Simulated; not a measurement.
**Tetramethylammonium tetracyanoborate (C₈H₁₂BN₅): one molecule under many settings**

Aim: run tetramethylammonium tetracyanoborate (C₈H₁₂BN₅) under a spread of inputs, and see what each costs and gives.

Computed with an electronic-structure code, Gaussian basis. Level: the settings change from run to run.

4 further runs of the same task are left out: 4 that didn't finish. Runs told in other sessions of the task aren't counted.

## 1. The relaxed structure

The geometry comes from an earlier relaxation with PBE-D4/def2-SVP; it is a stationary point, not always the lowest conformer.

SMILES `C[N+](C)(C)C.N#C[B-](C#N)(C#N)C#N`, 26 atoms, charge 0, spin multiplicity 1.

Atoms are counted from 1 here; the program's logs count them from 0.

Bond lengths: C1–N2 1.498 Å, C1–H6 1.105 Å, C1–H7 1.105 Å, C1–H8 1.105 Å, N2–C3 1.505 Å, N2–C4 1.509 Å, N2–C5 1.509 Å, C3–H9 1.105 Å, C3–H10 1.109 Å, C3–H11 1.105 Å, C4–H12 1.104 Å, C4–H13 1.105 Å, C4–H14 1.101 Å, C5–H15 1.105 Å, C5–H16 1.105 Å, C5–H17 1.104 Å, N18–C19 1.172 Å, C19–B20 1.583 Å and more. Angles: N2–C1–H6 109.2°, N2–C1–H7 108.7°, N2–C1–H8 109.2°, H6–C1–H7 109.9°, H6–C1–H8 110.0°, H7–C1–H8 109.9°, C1–N2–C3 110.4°, C1–N2–C4 109.1°, C1–N2–C5 109.3°, C3–N2–C4 108.9°, C3–N2–C5 108.8°, C4–N2–C5 110.3°, N2–C3–H9 108.8°, N2–C3–H10 107.9°, N2–C3–H11 108.9°, H9–C3–H10 110.3°, H9–C3–H11 110.1°, H10–C3–H11 110.8° and more.

## 2. r2SCAN/def2-SVPD

Set apart from the defaults: unrestricted orbitals.

Input file in.yaml:

```yaml
crystal:
  periodic: [false, false, false]
  atoms:
    - {symbol: C, position_ang: [-0.919296, -0.166520, -2.758079]}
    - {symbol: N, position_ang: [-0.059400, 0.012012, -1.543964]}
    - {symbol: C, position_ang: [1.395289, -0.127693, -1.905312]}
    - {symbol: C, position_ang: [-0.413879, -1.045669, -0.527583]}
    - {symbol: C, position_ang: [-0.287286, 1.388749, -0.969230]}
    - {symbol: H, position_ang: [-0.745902, -1.172794, -3.180553]}
    - {symbol: H, position_ang: [-1.978341, -0.060812, -2.461237]}
    - {symbol: H, position_ang: [-0.659377, 0.606340, -3.503919]}
    - {symbol: H, position_ang: [1.643561, 0.624035, -2.676564]}
    - {symbol: H, position_ang: [1.993053, 0.049689, -0.988600]}
    - {symbol: H, position_ang: [1.570051, -1.146251, -2.296836]}
    - {symbol: H, position_ang: [-1.439412, -0.866976, -0.160782]}
    - {symbol: H, position_ang: [-0.330063, -2.037588, -1.006250]}
    - {symbol: H, position_ang: [0.293614, -0.979390, 0.313608]}
    - {symbol: H, position_ang: [-1.315477, 1.455045, -0.570170]}
    - {symbol: H, position_ang: [-0.112442, 2.129587, -1.770288]}
    - {symbol: H, position_ang: [0.430512, 1.538977, -0.143466]}
    - {symbol: N, position_ang: [0.469660, 0.802830, 5.655332]}
    - {symbol: C, position_ang: [0.317504, 0.456773, 4.546078]}
    - {symbol: B, position_ang: [0.113618, -0.001398, 3.044088]}
    - {symbol: C, position_ang: [-0.053595, -1.582506, 2.872130]}
    - {symbol: N, position_ang: [-0.180147, -2.719638, 2.611460]}
    - {symbol: C, position_ang: [1.347725, 0.411811, 2.098438]}
    - {symbol: N, position_ang: [2.137050, 0.656219, 1.263435]}
    - {symbol: C, position_ang: [-1.168007, 0.672330, 2.351732]}
    - {symbol: N, position_ang: [-2.049044, 1.102870, 1.706509]}
basis:
  gaussian: {orbitals: def2-SVPD}
magnetization: {spin_polarized: true, initial_magnetization: 0}
hamiltonian: {xc: {name: r2SCAN}}
output: {forces: true}
```

The run is started by

```console
> dft run in.yaml --threads 4 --pin off --events-out ev --progress --plain --max-ram 6963MiB
```

The log of the run, cut to the lines that bear on the results:

```text
Functional definition: r2SCAN
  name "r2SCAN"
  cite "Furness, Kaplan, Ning, Perdew & Sun, J. Phys. Chem. Lett. 11, 8208 (2020) doi:10.1021/acs.jpclett.0c02405"
  cite "Furness, Kaplan, Ning, Perdew & Sun, J. Phys. Chem. Lett. 11, 9248 (2020) doi:10.1021/acs.jpclett.0c03077"
  parent r2scan
[...]
3154 factors; their error is unknown
[...]
mean field -16595.11058585 eV, -609.8590654601 hartree, gradient 7.0e-5 eV, S^2 0.000000; 0 other end points of the search recorded, 0 dependent functions left out
[...]
reference -16595.11061069 eV, -609.8590663728 hartree; 50, 50 occupied and 326, 326 virtual orbitals, 3154 factors
Total energy: -16595.11061069 eV, -609.8590663728 hartree
Atom 0 at    -0.919296    -0.166520    -2.758079 Å, force    -0.081840    -0.015581    -0.113043 eV/Å
Atom 1 at    -0.059400     0.012012    -1.543964 Å, force     0.004216    -0.004575    -0.037505 eV/Å
Atom 2 at     1.395289    -0.127693    -1.905312 Å, force     0.147201    -0.007303    -0.003779 eV/Å
Atom 3 at    -0.413879    -1.045669    -0.527583 Å, force    -0.032537    -0.089771     0.131330 eV/Å
Atom 4 at    -0.287286     1.388749    -0.969230 Å, force    -0.006539     0.136282     0.111707 eV/Å
Atom 5 at    -0.745902    -1.172794    -3.180553 Å, force    -0.023447     0.283679     0.145086 eV/Å
Atom 6 at    -1.978341    -0.060812    -2.461237 Å, force     0.308091    -0.025811    -0.053549 eV/Å
[...]
Atom 10 at     1.570051    -1.146251    -2.296836 Å, force    -0.083471     0.280509     0.114553 eV/Å
Atom 11 at    -1.439412    -0.866976    -0.160782 Å, force     0.268552    -0.039214    -0.144856 eV/Å
Atom 12 at    -0.330063    -2.037588    -1.006250 Å, force    -0.019321     0.294969     0.114583 eV/Å
Atom 13 at     0.293614    -0.979390     0.313608 Å, force    -0.172299    -0.003476    -0.280354 eV/Å
Atom 14 at    -1.315477     1.455045    -0.570170 Å, force     0.288263    -0.051870    -0.195716 eV/Å
Atom 15 at    -0.112442     2.129587    -1.770288 Å, force    -0.045938    -0.234614     0.211263 eV/Å
Atom 16 at     0.430512     1.538977    -0.143466 Å, force    -0.210285    -0.057531    -0.263852 eV/Å
Atom 17 at     0.469660     0.802830     5.655332 Å, force    -0.147970    -0.339681    -1.095664 eV/Å
Atom 18 at     0.317504     0.456773     4.546078 Å, force     0.134477     0.313922     1.027619 eV/Å
Atom 19 at     0.113618    -0.001398     3.044088 Å, force     0.008370    -0.002534    -0.051826 eV/Å
Atom 20 at    -0.053595    -1.582506     2.872130 Å, force    -0.122257    -1.059792    -0.207788 eV/Å
Atom 21 at    -0.180147    -2.719638     2.611460 Å, force     0.120743     1.118545     0.240624 eV/Å
Atom 22 at     1.347725     0.411811     2.098438 Å, force     0.725438     0.227372    -0.728100 eV/Å
Atom 23 at     2.137050     0.656219     1.263435 Å, force    -0.719227    -0.219563     0.851660 eV/Å
Atom 24 at    -1.168007     0.672330     2.351732 Å, force    -0.800310     0.382674    -0.562916 eV/Å
Atom 25 at    -2.049044     1.102870     1.706509 Å, force     0.827349    -0.405301     0.650527 eV/Å
Dipole moment:    -0.093532     0.076129    -3.408398 e Å
```

Run time: 33 s. Hardware: 4 threads of AMD EPYC 7B13, shared host; peak memory 1.2 GiB.

Largest force 1.157 eV/Å, dipole 16.38 D, ⟨S²⟩ 0.000.

## 3. HF/6-31G*

Changes to in.yaml since step 2:

```diff
@@ -30,5 +30,5 @@
 basis:
-  gaussian: {orbitals: def2-SVPD}
-magnetization: {spin_polarized: true, initial_magnetization: 0}
-hamiltonian: {xc: {name: r2SCAN}}
+  gaussian: {orbitals: "6-31G*"}
+hamiltonian: {xc: {name: HF}}
+scf: {omitted_lower_state_checks: [starts]}
 output: {forces: true}
```

The command is unchanged.

The log of the run, cut to the lines that bear on the results:

```text
Functional definition: HF
  name "HF"
  cite "Fock, Z. Phys. 61, 126 (1930) doi:10.1007/BF01340294"
  parent pbe
[...]
2364 factors; integrals over basis functions are off by at most 9.8e-4 eV
[...]
mean field -16513.50503612 eV, -606.8601168217 hartree, gradient 1.6e-5 eV, S^2 0.000000; 0 other end points of the search recorded, 0 dependent functions left out
[...]
reference -16513.50503612 eV, -606.8601168217 hartree; 50, 50 occupied and 184, 184 virtual orbitals, 2364 factors
Total energy: -16513.50503612 eV, -606.8601168217 hartree
Atom 0 at    -0.919296    -0.166520    -2.758079 Å, force    -0.260722    -0.050856    -0.339718 eV/Å
Atom 1 at    -0.059400     0.012012    -1.543964 Å, force    -0.028952    -0.051754    -0.165465 eV/Å
Atom 2 at     1.395289    -0.127693    -1.905312 Å, force     0.489827     0.002937     0.019048 eV/Å
[...]
Atom 17 at     0.469660     0.802830     5.655332 Å, force    -0.618636    -1.411752    -4.532320 eV/Å
Atom 18 at     0.317504     0.456773     4.546078 Å, force     0.630923     1.447959     4.662500 eV/Å
Atom 19 at     0.113618    -0.001398     3.044088 Å, force    -0.018842    -0.050995     0.041225 eV/Å
Atom 20 at    -0.053595    -1.582506     2.872130 Å, force    -0.546738    -4.839324    -0.956655 eV/Å
Atom 21 at    -0.180147    -2.719638     2.611460 Å, force     0.515013     4.606075     1.096773 eV/Å
Atom 22 at     1.347725     0.411811     2.098438 Å, force     3.468569     1.102321    -3.395013 eV/Å
Atom 23 at     2.137050     0.656219     1.263435 Å, force    -3.042576    -0.945665     3.596313 eV/Å
Atom 24 at    -1.168007     0.672330     2.351732 Å, force    -3.793603     1.853042    -2.601997 eV/Å
Atom 25 at    -2.049044     1.102870     1.706509 Å, force     3.486782    -1.702750     2.771400 eV/Å
Dipole moment:    -0.100244     0.080258    -3.476884 e Å
Checks for a lower state left out: starts
```

Run time: 5.5 s. Hardware: 4 threads of AMD EPYC 7B13, shared host; peak memory 0.83 GiB.

Largest force 4.977 eV/Å, dipole 16.71 D.

## 4. wB97M-V/cc-pVDZ

This run has unrestricted orbitals, atoms shaken by 0.15 Å, the search for lower states set to off.

Input file in.yaml:

```yaml
crystal:
  periodic: [false, false, false]
  atoms:
    - {symbol: C, position_ang: [-0.848417, -0.207757, -2.737426]}
    - {symbol: N, position_ang: [0.103813, -0.000606, -1.512975]}
    - {symbol: C, position_ang: [1.488030, -0.120256, -1.773465]}
    - {symbol: C, position_ang: [-0.684186, -0.846927, -0.408758]}
    - {symbol: C, position_ang: [-0.039101, 1.346377, -0.688759]}
    - {symbol: H, position_ang: [-0.890321, -1.253884, -3.293249]}
    - {symbol: H, position_ang: [-1.745943, -0.054238, -2.529008]}
    - {symbol: H, position_ang: [-1.011687, 0.370482, -3.713783]}
    - {symbol: H, position_ang: [1.677794, 0.593115, -2.760917]}
    - {symbol: H, position_ang: [2.233332, -0.087730, -0.950786]}
    - {symbol: H, position_ang: [1.504255, -1.061766, -2.391325]}
    - {symbol: H, position_ang: [-1.425360, -1.024381, -0.243705]}
    - {symbol: H, position_ang: [-0.226196, -2.075603, -0.908700]}
    - {symbol: H, position_ang: [0.094527, -0.893392, 0.481806]}
    - {symbol: H, position_ang: [-1.393948, 1.597535, -0.258009]}
    - {symbol: H, position_ang: [0.060018, 2.034024, -1.595147]}
    - {symbol: H, position_ang: [0.520081, 1.487174, -0.002046]}
    - {symbol: N, position_ang: [0.567410, 0.850330, 5.496783]}
    - {symbol: C, position_ang: [0.095534, 0.723203, 4.475700]}
    - {symbol: B, position_ang: [-0.017474, 0.142272, 3.108733]}
    - {symbol: C, position_ang: [0.104460, -1.659874, 2.841605]}
    - {symbol: N, position_ang: [-0.305988, -2.678389, 2.488263]}
    - {symbol: C, position_ang: [1.251136, 0.242351, 2.088314]}
    - {symbol: N, position_ang: [2.150973, 0.496827, 1.144943]}
    - {symbol: C, position_ang: [-0.862807, 0.558207, 2.278817]}
    - {symbol: N, position_ang: [-2.110570, 1.310322, 1.672570]}
basis:
  gaussian: {orbitals: cc-pVDZ}
magnetization: {spin_polarized: true, initial_magnetization: 0}
hamiltonian: {xc: {name: wB97M-V}}
scf: {lower_state_search: off}
output: {forces: true}
```

Launched as before.

The log of the run, cut to the lines that bear on the results:

```text
Functional definition: wB97M-V
  name "wB97M-V"
  cite "Mardirossian & Head-Gordon, J. Chem. Phys. 144, 214110 (2016) doi:10.1063/1.4952647"
  cite "Becke, J. Chem. Phys. 107, 8554 (1997) doi:10.1063/1.475007"
  cite "Vydrov & Van Voorhis, J. Chem. Phys. 133, 244103 (2010) doi:10.1063/1.3521275"
  # Of w^i u^j: cxij and so on, Table III.
[...]
  gx(w, u) = 1 - cx + cx01*u + cx10*w
  gss(w, u) = css00 + css04*u^4 + css10*w + css20*w^2 + css43*w^4*u^3
  gos(w, u) = cos00 + cos10*w + (cos20 + cos21*u)*w^2 + (cos60 + cos61*u)*w^6
[...]
      + integral(e_c_pw_mod_opposite_spin*gos(b97_w_opposite, b97_u_opposite)) + vv10(b, c)
[...]
2393 factors; integrals over basis functions are off by at most 1.0e-3 eV
743 factors; integrals over basis functions are off by at most 4.7e-6 eV
[...]
Atom 18 at     0.095534     0.723203     4.475700 Å, force    -0.161412    -0.767937    -1.385428 eV/Å
Atom 19 at    -0.017474     0.142272     3.108733 Å, force    11.865093    -8.394904     7.011720 eV/Å
Atom 20 at     0.104460    -1.659874     2.841605 Å, force    -1.124900     2.992423     1.564125 eV/Å
Atom 21 at    -0.305988    -2.678389     2.488263 Å, force    -0.026978    -1.507632    -0.579180 eV/Å
Atom 22 at     1.251136     0.242351     2.088314 Å, force     9.222592     3.629844    -7.830483 eV/Å
Atom 23 at     2.150973     0.496827     1.144943 Å, force    -7.993017    -2.603264     8.716497 eV/Å
Atom 24 at    -0.862807     0.558207     2.278817 Å, force   -24.525831    12.785575   -15.640095 eV/Å
Atom 25 at    -2.110570     1.310322     1.672570 Å, force    11.726741    -7.087742     5.386136 eV/Å
Dipole moment:    -0.159843     0.181204    -2.921546 e Å
Checks for a lower state left out: stability, starts, cluster_reference, orbital_swaps, neighbouring_geometries, increment
```

Wall time 30 s (4 threads of AMD EPYC 7B13, shared host); peak memory 1.4 GiB.

Largest force 37.138 eV/Å, dipole 14.08 D, ⟨S²⟩ 0.000.

## 5. wB97M-V/def2-SVPD

Input file in.yaml:

```yaml
crystal:
  periodic: [false, false, false]
  atoms:
    - {symbol: C, position_ang: [-0.919296, -0.166520, -2.758079]}
    - {symbol: N, position_ang: [-0.059400, 0.012012, -1.543964]}
    - {symbol: C, position_ang: [1.395289, -0.127693, -1.905312]}
    - {symbol: C, position_ang: [-0.413879, -1.045669, -0.527583]}
    - {symbol: C, position_ang: [-0.287286, 1.388749, -0.969230]}
    - {symbol: H, position_ang: [-0.745902, -1.172794, -3.180553]}
    - {symbol: H, position_ang: [-1.978341, -0.060812, -2.461237]}
    - {symbol: H, position_ang: [-0.659377, 0.606340, -3.503919]}
    - {symbol: H, position_ang: [1.643561, 0.624035, -2.676564]}
    - {symbol: H, position_ang: [1.993053, 0.049689, -0.988600]}
    - {symbol: H, position_ang: [1.570051, -1.146251, -2.296836]}
    - {symbol: H, position_ang: [-1.439412, -0.866976, -0.160782]}
    - {symbol: H, position_ang: [-0.330063, -2.037588, -1.006250]}
    - {symbol: H, position_ang: [0.293614, -0.979390, 0.313608]}
    - {symbol: H, position_ang: [-1.315477, 1.455045, -0.570170]}
    - {symbol: H, position_ang: [-0.112442, 2.129587, -1.770288]}
    - {symbol: H, position_ang: [0.430512, 1.538977, -0.143466]}
    - {symbol: N, position_ang: [0.469660, 0.802830, 5.655332]}
    - {symbol: C, position_ang: [0.317504, 0.456773, 4.546078]}
    - {symbol: B, position_ang: [0.113618, -0.001398, 3.044088]}
    - {symbol: C, position_ang: [-0.053595, -1.582506, 2.872130]}
    - {symbol: N, position_ang: [-0.180147, -2.719638, 2.611460]}
    - {symbol: C, position_ang: [1.347725, 0.411811, 2.098438]}
    - {symbol: N, position_ang: [2.137050, 0.656219, 1.263435]}
    - {symbol: C, position_ang: [-1.168007, 0.672330, 2.351732]}
    - {symbol: N, position_ang: [-2.049044, 1.102870, 1.706509]}
basis:
  gaussian: {orbitals: def2-SVPD}
hamiltonian: {xc: {name: wB97M-V}}
scf: {omitted_lower_state_checks: [starts]}
output: {forces: true}
```

Launched as before.

The log of the run, cut to the lines that bear on the results:

```text
Functional definition: wB97M-V
  name "wB97M-V"
  cite "Mardirossian & Head-Gordon, J. Chem. Phys. 144, 214110 (2016) doi:10.1063/1.4952647"
  cite "Becke, J. Chem. Phys. 107, 8554 (1997) doi:10.1063/1.475007"
  cite "Vydrov & Van Voorhis, J. Chem. Phys. 133, 244103 (2010) doi:10.1063/1.3521275"
  # Of w^i u^j: cxij and so on, Table III.
[...]
  gx(w, u) = 1 - cx + cx01*u + cx10*w
  gss(w, u) = css00 + css04*u^4 + css10*w + css20*w^2 + css43*w^4*u^3
  gos(w, u) = cos00 + cos10*w + (cos20 + cos21*u)*w^2 + (cos60 + cos61*u)*w^6
[...]
      + integral(e_c_pw_mod_opposite_spin*gos(b97_w_opposite, b97_u_opposite)) + vv10(b, c)
[...]
3154 factors; their error is unknown
1134 factors; integrals over basis functions are off by at most 1.6e-5 eV
[...]
Atom 17 at     0.469660     0.802830     5.655332 Å, force    -0.257364    -0.588699    -1.899272 eV/Å
Atom 18 at     0.317504     0.456773     4.546078 Å, force     0.253647     0.584298     1.901353 eV/Å
Atom 19 at     0.113618    -0.001398     3.044088 Å, force     0.002254    -0.015314    -0.065887 eV/Å
Atom 20 at    -0.053595    -1.582506     2.872130 Å, force    -0.226241    -1.973631    -0.383593 eV/Å
Atom 21 at    -0.180147    -2.719638     2.611460 Å, force     0.213472     1.944480     0.413993 eV/Å
Atom 22 at     1.347725     0.411811     2.098438 Å, force     1.392977     0.444131    -1.369130 eV/Å
Atom 23 at     2.137050     0.656219     1.263435 Å, force    -1.295062    -0.400938     1.439095 eV/Å
Atom 24 at    -1.168007     0.672330     2.351732 Å, force    -1.518873     0.735862    -1.048185 eV/Å
Atom 25 at    -2.049044     1.102870     1.706509 Å, force     1.462596    -0.716227     1.088446 eV/Å
Dipole moment:    -0.091745     0.079773    -3.408296 e Å
Checks for a lower state left out: starts
```

Wall time 45 s (4 threads of AMD EPYC 7B13, shared host); peak memory 2.2 GiB.

Largest force 2.023 eV/Å, dipole 16.38 D.

## 6. All runs side by side

```
            level  charge  multiplicity  geometry  functions  energy (eV)   time
 r2SCAN/def2-SVPD       0             1   relaxed        376   -16595.111   33 s
        HF/6-31G*       0             1   relaxed        234   -16513.505  5.5 s
  wB97M-V/cc-pVDZ       0             1    shaken        256   -16590.701   30 s
wB97M-V/def2-SVPD       0             1   relaxed        376   -16599.160   45 s
```

## 7. Results

```
                                         quantity                    value
                                             runs                        4
                                         quickest         HF/6-31G*, 5.5 s
                                          slowest  wB97M-V/def2-SVPD, 45 s
spread of total energies, same state and geometry                  85.7 eV
                  dipole, same state and geometry         16.38 to 16.71 D
```

In words: wB97M-V/def2-SVPD took 8 times as long as HF/6-31G*. The totals spread over 86 eV; they can't be compared across methods or bases. At the PBE-D4/def2-SVP geometry and in the same state, the sound runs without point charges leave forces up to 4.98 eV/Å (HF/6-31G*), against 37.1 eV/Å where the atoms were moved. At that geometry and state the dipole changes by 2 % between the lowest and highest value.
